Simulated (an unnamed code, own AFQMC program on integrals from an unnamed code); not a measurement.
**BGeH₃ (triplet): AFQMC on the coupled-cluster ladder, cc-pVDZ**

How near does AFQMC come to the top of the ladder for BGeH₃ (triplet)?

Program: unnamed code, Gaussian basis, and an in-house AFQMC program on its integrals; all values are calculated. Level of theory: cc-pVDZ, frozen cores. These are calculated values, not measurements.

The runs, in order: PBE (unrestricted); r2SCAN (unrestricted); PBE0 (unrestricted); B3LYP (unrestricted); wB97M-V (unrestricted); B2PLYP (unrestricted); CCSD(T) on UHF; CCSDT(Q) on UHF; CCSD(T) on UHF; MP2 on UHF; Phaseless AFQMC, CISD trial on UHF; Free-projection AFQMC, CISD trial on UHF.

5 further runs of the same task are left out: 5 that didn't finish.

**1. The geometry**

The geometry is a PBE0/def2-TZVP stationary point (not a proven minimum) of the parent state, kept for this charge and spin. No spin-orbit coupling is included. The filled d shell of Ge may be among the frozen orbitals whatever the setting's name suggests; the logs give the count.

5 atoms, charge 0, spin multiplicity 3.

Atoms are counted from 1 here; the program's logs count them from 0.

Bond lengths: Ge1–B2 1.888 Å, Ge1–H3 1.530 Å, Ge1–H4 1.530 Å, B2–H5 1.183 Å. Angles: B2–Ge1–H3 116.3°, B2–Ge1–H4 116.3°, H3–Ge1–H4 113.1°, Ge1–B2–H5 159.5°.

**2. PBE (unrestricted)**

in.yaml

```yaml
crystal:
  periodic: [false, false, false]
  atoms:
    - {symbol: Ge, position_ang: [-0.028829, 0.000000, 0.253578]}
    - {symbol: B, position_ang: [0.133521, -0.000001, -1.626959]}
    - {symbol: H, position_ang: [0.414348, 1.276988, 0.971352]}
    - {symbol: H, position_ang: [0.414348, -1.276987, 0.971353]}
    - {symbol: H, position_ang: [-0.183192, -0.000001, -2.767032]}
basis:
  gaussian: {orbitals: cc-pVDZ}
magnetization: {spin_polarized: true, initial_magnetization: 2}
hamiltonian: {xc: {name: PBE}}
output: {orbitals: {seedname: orbitals}}
```

On the command line:

```console
$ dft run in.yaml --threads 1 --pin off --events-out ev --progress --plain --max-ram 1843MiB
```

Standard output:

```text
Functional definition: PBE
  name "PBE"
  cite "Perdew, Burke & Ernzerhof, Phys. Rev. Lett. 77, 3865 (1996) doi:10.1103/PhysRevLett.77.3865"
  parent pbe
  parameter kappa = 0.804
  parameter beta = 0.06672455060314922
  exchange = pbe_x(kappa = kappa, mu = beta*pi^2/3)
  correlation = pbe_c(beta = beta)
703 factors; their error is unknown
mean field evaluation 1: about -57225.8239 eV, gradient 1.8e1 eV
mean field evaluation 2: about -57220.4538 eV, gradient 2.9e1 eV
mean field evaluation 4: about -57228.4321 eV, gradient 1.4e0 eV
mean field evaluation 8: about -57228.4377 eV, gradient 2.2e-2 eV
mean field evaluation 16: about -57227.1053 eV, gradient 4.9e0 eV
mean field -57228.43774996 eV, -2103.1062964826 hartree, gradient 1.8e-5 eV, S^2 2.006057; 3 other end points of the search recorded, 0 dependent functions left out
reference -57228.43778336 eV, -2103.1062977101 hartree; 21, 19 occupied and 35, 37 virtual orbitals, 703 factors
Total energy: -57228.43778336 eV, -2103.1062977101 hartree
```

It took 3 s on 1 thread of Arm Neoverse V1, shared host; peak memory 0.36 GiB.

From the report: ⟨S²⟩ of the determinant 2.006 (pure triplet: 2.00).

**3. r2SCAN (unrestricted)**

Edit in.yaml of step 2 so:

```diff
@@ -11,3 +11,2 @@
 magnetization: {spin_polarized: true, initial_magnetization: 2}
-hamiltonian: {xc: {name: PBE}}
-output: {orbitals: {seedname: orbitals}}
+hamiltonian: {xc: {name: r2SCAN}}
```

Launched as before.

Standard output, shortened:

```text
Functional definition: r2SCAN
  name "r2SCAN"
  cite "Furness, Kaplan, Ning, Perdew & Sun, J. Phys. Chem. Lett. 11, 8208 (2020) doi:10.1021/acs.jpclett.0c02405"
  cite "Furness, Kaplan, Ning, Perdew & Sun, J. Phys. Chem. Lett. 11, 9248 (2020) doi:10.1021/acs.jpclett.0c03077"
  parent r2scan
[...]
703 factors; their error is unknown
[...]
mean field -57237.68289806 eV, -2103.4460494088 hartree, gradient 2.9e-5 eV, S^2 2.013130; 4 other end points of the search recorded, 0 dependent functions left out
reference -57237.68290907 eV, -2103.4460498133 hartree; 21, 19 occupied and 35, 37 virtual orbitals, 703 factors
Total energy: -57237.68290907 eV, -2103.4460498133 hartree
```

Run time: 9 s. Hardware: 1 thread of Arm Neoverse V1, shared host; peak memory 0.36 GiB.

From the report: ⟨S²⟩ of the determinant 2.013 (pure triplet: 2.00).

**4. PBE0 (unrestricted)**

Edit in.yaml of step 3 so:

```diff
@@ -11,2 +11,3 @@
 magnetization: {spin_polarized: true, initial_magnetization: 2}
-hamiltonian: {xc: {name: r2SCAN}}
+hamiltonian: {xc: {name: PBE0}}
+output: {orbitals: {seedname: orbitals}}
```

Same command.

Standard output:

```text
Functional definition: PBE0
  name "PBE0"
  cite "Adamo & Barone, J. Chem. Phys. 110, 6158 (1999) doi:10.1063/1.478522"
  cite "Perdew, Burke & Ernzerhof, Phys. Rev. Lett. 77, 3865 (1996) doi:10.1103/PhysRevLett.77.3865"
  parent pbe
  parameter a = 0.25
  parameter kappa = 0.804
  parameter beta = 0.06672455060314922
  exchange = (1 - a)*pbe_x(kappa = kappa, mu = beta*pi^2/3) + a*exact_x
  correlation = pbe_c(beta = beta)
590 factors; integrals over basis functions are off by at most 8.0e-4 eV
mean field evaluation 1: about -57228.9377 eV, gradient 1.2e1 eV
mean field evaluation 2: about -57228.8277 eV, gradient 1.3e1 eV
mean field evaluation 4: about -57230.2192 eV, gradient 3.2e-1 eV
mean field evaluation 8: about -57230.2579 eV, gradient 3.9e-2 eV
mean field evaluation 16: about -57230.2579 eV, gradient 4.7e-5 eV
mean field -57230.25790796 eV, -2103.1731860556 hartree, gradient 4.7e-5 eV, S^2 2.008184; 1 other end points of the search recorded, 0 dependent functions left out
reference -57230.25793314 eV, -2103.1731869807 hartree; 21, 19 occupied and 35, 37 virtual orbitals, 590 factors
Total energy: -57230.25793314 eV, -2103.1731869807 hartree
```

Wall time 2.6 s (1 thread of Arm Neoverse V1, shared host); peak memory 0.36 GiB.

From the report: ⟨S²⟩ of the determinant 2.008 (pure triplet: 2.00).

**5. B3LYP (unrestricted)**

Edit in.yaml of step 4 so:

```diff
@@ -11,3 +11,2 @@
 magnetization: {spin_polarized: true, initial_magnetization: 2}
-hamiltonian: {xc: {name: PBE0}}
-output: {orbitals: {seedname: orbitals}}
+hamiltonian: {xc: {name: B3LYP}}
```

Same command.

Standard output, shortened:

```text
Functional definition: B3LYP
  name "B3LYP"
  cite "Stephens, Devlin, Chabalowski & Frisch, J. Phys. Chem. 98, 11623 (1994) doi:10.1021/j100096a001"
  cite "Becke, Phys. Rev. A 38, 3098 (1988) doi:10.1103/PhysRevA.38.3098"
  cite "Lee, Yang & Parr, Phys. Rev. B 37, 785 (1988) doi:10.1103/PhysRevB.37.785"
  cite "Vosko, Wilk & Nusair, Can. J. Phys. 58, 1200 (1980) doi:10.1139/p80-159"
[...]
590 factors; integrals over basis functions are off by at most 8.0e-4 eV
[...]
mean field -57239.81464180 eV, -2103.5243895463 hartree, gradient 4.7e-5 eV, S^2 2.005780; 1 other end points of the search recorded, 0 dependent functions left out
reference -57239.81485904 eV, -2103.5243975297 hartree; 21, 19 occupied and 35, 37 virtual orbitals, 590 factors
Total energy: -57239.81485904 eV, -2103.5243975297 hartree
```

Wall time 2.5 s (1 thread of Arm Neoverse V1, shared host); peak memory 0.36 GiB.

From the report: ⟨S²⟩ of the determinant 2.006 (pure triplet: 2.00).

**6. wB97M-V (unrestricted)**

Edit in.yaml of step 5 so:

```diff
@@ -11,2 +11,3 @@
 magnetization: {spin_polarized: true, initial_magnetization: 2}
-hamiltonian: {xc: {name: B3LYP}}
+hamiltonian: {xc: {name: wB97M-V}}
+output: {orbitals: {seedname: orbitals}}
```

Launched as before.

Standard output, shortened:

```text
Functional definition: wB97M-V
  name "wB97M-V"
  cite "Mardirossian & Head-Gordon, J. Chem. Phys. 144, 214110 (2016) doi:10.1063/1.4952647"
  cite "Becke, J. Chem. Phys. 107, 8554 (1997) doi:10.1063/1.475007"
  cite "Vydrov & Van Voorhis, J. Chem. Phys. 133, 244103 (2010) doi:10.1063/1.3521275"
  # Of w^i u^j: cxij and so on, Table III.
[...]
  gx(w, u) = 1 - cx + cx01*u + cx10*w
  gss(w, u) = css00 + css04*u^4 + css10*w + css20*w^2 + css43*w^4*u^3
  gos(w, u) = cos00 + cos10*w + (cos20 + cos21*u)*w^2 + (cos60 + cos61*u)*w^6
[...]
      + integral(e_c_pw_mod_opposite_spin*gos(b97_w_opposite, b97_u_opposite)) + vv10(b, c)
590 factors; integrals over basis functions are off by at most 8.0e-4 eV
188 factors; integrals over basis functions are off by at most 8.2e-6 eV
[...]
mean field -57234.44408905 eV, -2103.3270253731 hartree, gradient 5.4e-5 eV, S^2 2.004142; 1 other end points of the search recorded, 0 dependent functions left out
reference -57234.44412421 eV, -2103.3270266651 hartree; 21, 19 occupied and 35, 37 virtual orbitals, 590 factors
Total energy: -57234.44412421 eV, -2103.3270266651 hartree
```

Wall time 11 s (1 thread of Arm Neoverse V1, shared host); peak memory 0.36 GiB.

From the report: ⟨S²⟩ of the determinant 2.004 (pure triplet: 2.00).

**7. B2PLYP (unrestricted)**

Edit in.yaml of step 6 so:

```diff
@@ -11,3 +11,3 @@
 magnetization: {spin_polarized: true, initial_magnetization: 2}
-hamiltonian: {xc: {name: wB97M-V}}
-output: {orbitals: {seedname: orbitals}}
+hamiltonian: {xc: {name: B2PLYP}}
+correlation: {electrons: outside_noble_gas}
```

The command is unchanged.

Standard output, shortened:

```text
Functional definition: B2PLYP
  name "B2PLYP"
  cite "Grimme, J. Chem. Phys. 124, 034108 (2006) doi:10.1063/1.2148954"
  cite "Becke, Phys. Rev. A 38, 3098 (1988) doi:10.1103/PhysRevA.38.3098"
  cite "Lee, Yang & Parr, Phys. Rev. B 37, 785 (1988) doi:10.1103/PhysRevB.37.785"
[...]
590 factors; integrals over basis functions are off by at most 8.0e-4 eV
[...]
mean field -57224.56404385 eV, -2102.9639404089 hartree, gradient 4.0e-6 eV, S^2 2.010571; 2 other end points of the search recorded, 0 dependent functions left out
15 core orbitals not correlated: weight in the atoms' cores, before any rotation towards them, 0.999 or more for the frozen orbitals, at most 0.001 for the correlated occupied ones
reference -57224.56418270 eV, -2102.9639455114 hartree; 6, 4 occupied and 35, 37 virtual orbitals, 590 factors
second order -4.97329607 eV of doubles, -0.00000000 eV of singles
Total energy: -57225.90697264 eV, -2103.0132921316 hartree
```

Wall time 3.2 s (1 thread of Arm Neoverse V1, shared host); peak memory 0.36 GiB.

From the report: ⟨S²⟩ of the determinant 2.011 (pure triplet: 2.00).

**8. CCSD(T) on UHF**

Edit in.yaml of step 7 so:

```diff
@@ -11,3 +11,2 @@
 magnetization: {spin_polarized: true, initial_magnetization: 2}
-hamiltonian: {xc: {name: B2PLYP}}
-correlation: {electrons: outside_noble_gas}
+correlation: {method: ccsd_t, electrons: outside_noble_gas, hamiltonian_folder: ham}
```

The command is unchanged.

Standard output, shortened:

```text
Functional definition: HF
  name "HF"
  cite "Fock, Z. Phys. 61, 126 (1930) doi:10.1007/BF01340294"
  parent pbe
[...]
590 factors; integrals over basis functions are off by at most 8.0e-4 eV
[...]
mean field -57188.53938706 eV, -2101.6400586903 hartree, gradient 2.6e-6 eV, S^2 2.023008; 6 other end points of the search recorded, 0 dependent functions left out
determinant -57188.53938706 eV, -2101.6400586903 hartree, with singles and doubles -57193.45064225 eV, -2101.8205439896 hartree
determinant -57187.71490992 eV, -2101.6097597141 hartree, with singles and doubles -57192.46106317 eV, -2101.7841776290 hartree
15 core orbitals not correlated: weight in the atoms' cores, before any rotation towards them, 0.999 or more for the frozen orbitals, at most 0.000 for the correlated occupied ones
reference -57188.53938706 eV, -2101.6400586903 hartree; 6, 4 occupied and 35, 37 virtual orbitals, 590 factors
second order -3.90452040 eV of doubles, -0.00000000 eV of singles
cycle   1  -4.91120462 eV  change    5.1e-5 eV  update   6.8e-4
[...]
cycle   7  -4.91124182 eV  change   -2.1e-7 eV  update   7.1e-6
perturbative correction -0.12651932 eV, -0.0046494994 hartree
Total energy: -57193.57714821 eV, -2101.8251929976 hartree
```

It took 4.9 s on 1 thread of Arm Neoverse V1, shared host; peak memory 0.36 GiB.

From the report: ⟨S²⟩ of the determinant 2.023 (pure triplet: 2.00); correlation -5.0378 eV; T1 0.020; largest double amplitude 0.04.

This run also writes the integrals to the folder ham.

[end of part 1 of 2]
